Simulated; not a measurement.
# GeH− (singlet): inputs that go wrong at distance Ge1–H2 = 1.633 Å

2 inputs are run for GeH− (singlet) as typed; the log has to tell whether the result can be used and what must change.

Computed with an electronic-structure code, Gaussian basis. Level: the settings change from run to run.

21 further runs of the same task are left out: 4 for a known fault of the program, 14 that didn't finish, 3 set aside as unsound or not needed.

## Step 1: What is computed

The geometry derives from a PBE0/def2-TZVPD stationary point (not a proven minimum). One bond is set to the value named and the two fragments are kept rigid. No spin-orbit coupling is included. The filled d shell of Ge may be among the frozen orbitals whatever the setting's name suggests; the logs give the count.

2 atoms, charge -1, spin multiplicity 1.

Atoms are counted from 1 here; the program's logs count them from 0.

Bond lengths: Ge1–H2 1.633 Å.

## Step 2: Input 1

in.yaml reads:

```yaml
crystal:
  periodic: [false, false, false]
  atoms:
    - {symbol: Ge, position_ang: [0.000000, 0.000000, 0.000000]}
    - {symbol: H, position_ang: [0.000000, 0.000000, 1.633171]}
basis:
  gaussian: {orbitals: aug-cc-pVDZ, point_charges: [{charge: -1.00, position_ang: [3.758, 0.115, 0.636]}]}
total_charge: -1
correlation: {method: fic_mrcisd_q, electrons: outside_noble_gas, active_space: {window: {electrons: 4, orbitals: 2}, states: [{multiplicity: 1, weights: [1, 1, 0.5]}], root: 1}}
```

Run with:

```
$ dft run in.yaml --threads 1 --pin off --events-out ev --progress --plain --max-ram 2393MiB
```

What it wrote:

```text
Functional definition: HF
  name "HF"
  cite "Fock, Z. Phys. 61, 126 (1930) doi:10.1007/BF01340294"
  parent pbe
  exchange = exact_x
  correlation = 0
779 factors; integrals over basis functions are off by at most 1.9e-7 eV
mean field evaluation 1: about -56482.0799 eV, gradient 1.5e1 eV
mean field evaluation 2: about -56482.0732 eV, gradient 1.5e1 eV
mean field evaluation 4: about -56483.7397 eV, gradient 1.4e0 eV
mean field evaluation 8: about -56483.7586 eV, gradient 2.3e-4 eV
mean field evaluation 16: about -56483.3779 eV, gradient 2.1e0 eV
mean field evaluation 32: about -56483.1003 eV, gradient 5.2e-1 eV
mean field evaluation 64: about -56483.0357 eV, gradient 1.5e-1 eV
mean field -56483.75864858 eV, -2075.7398442687 hartree, gradient 1.9e-6 eV, S^2 0.000000; 7 other end points of the search recorded, 0 dependent functions left out; unrestricted orbitals would lower it
reference -56483.75864858 eV, -2075.7398442687 hartree; 17, 17 occupied and 28, 28 virtual orbitals, 779 factors
Error: 3 states are sought, and the space of determinants holds 1 states of this symmetry and spin
```

Run time: 2.4 s. Hardware: 1 thread of Arm Neoverse N1, shared host.

Diagnosis: The run stopped with an error. It says: «3 states are sought, and the space of determinants holds 1 states of this symmetry and spin». Cure: ask for fewer states or enlarge the space.

## Step 3: Input 2

in.yaml reads:

```yaml
crystal:
  periodic: [false, false, false]
  atoms:
    - {symbol: Ge, position_ang: [0.000000, 0.000000, 0.000000]}
    - {symbol: H, position_ang: [0.000000, 0.000000, 0.864274]}
basis:
  gaussian: {orbitals: aug-cc-pVDZ}
total_charge: -1
correlation: {active_space: {ras: {orbitals: [3, 0, 28], electrons: 6, max_holes: 3, max_particles: 3}, fixed_orbitals: true}}
output: {forces: true}
```

Same command.

What it wrote, cut to the lines that bear on the results:

```text
Functional definition: HF
  name "HF"
  cite "Fock, Z. Phys. 61, 126 (1930) doi:10.1007/BF01340294"
  parent pbe
[...]
494 factors; integrals over basis functions are off by at most 3.4e-4 eV
[...]
mean field -56472.83552894 eV, -2075.3384270257 hartree, gradient 2.9e-6 eV, S^2 0.000000; 6 other end points of the search recorded, 0 dependent functions left out
reference -56472.83552894 eV, -2075.3384270257 hartree; 17, 17 occupied and 28, 28 virtual orbitals, 494 factors
state -56475.98251552 eV, -2075.4540766493 hartree
[...]
Total energy: -56475.98251552 eV, -2075.4540766493 hartree
Atom 0 at     0.000000     0.000000     0.000000 Å, force    -0.000000    -0.000000   -68.003325 eV/Å
Atom 1 at     0.000000     0.000000     0.864274 Å, force     0.000000     0.000000    68.003325 eV/Å
Dipole moment:    -0.000000    -0.000000     0.391748 e Å
```

Wall time 4.2 s (1 thread of Arm Neoverse N1, shared host).

What is wrong: The run converged, which proves nothing about the input. The coordinates are scaled by the bohr-ångström factor. The shortest distance is 0.86 Å, against 1.63 Å in the geometry of step 1. Its energy belongs to another geometry. Cure: restore the coordinates in ångström.

## Step 4: Summary

| input | level | ended | cause | time |
| --- | --- | --- | --- | --- |
| 1 | MRCISD+Q(4,2)/aug-cc-pVDZ | stopped by an error | 3 states are sought, and the space of determinants holds 1 states of this symmetry and spin | 2.4 s |
| 2 | CISDT/aug-cc-pVDZ | converged | the coordinates are scaled by the bohr-ångström factor | 4.2 s |

1 stopped by an error, 1 converged. The input that converges on a wrong geometry or spin is the dangerous one: no error points at it, so geometry and ⟨S²⟩ have to be checked.
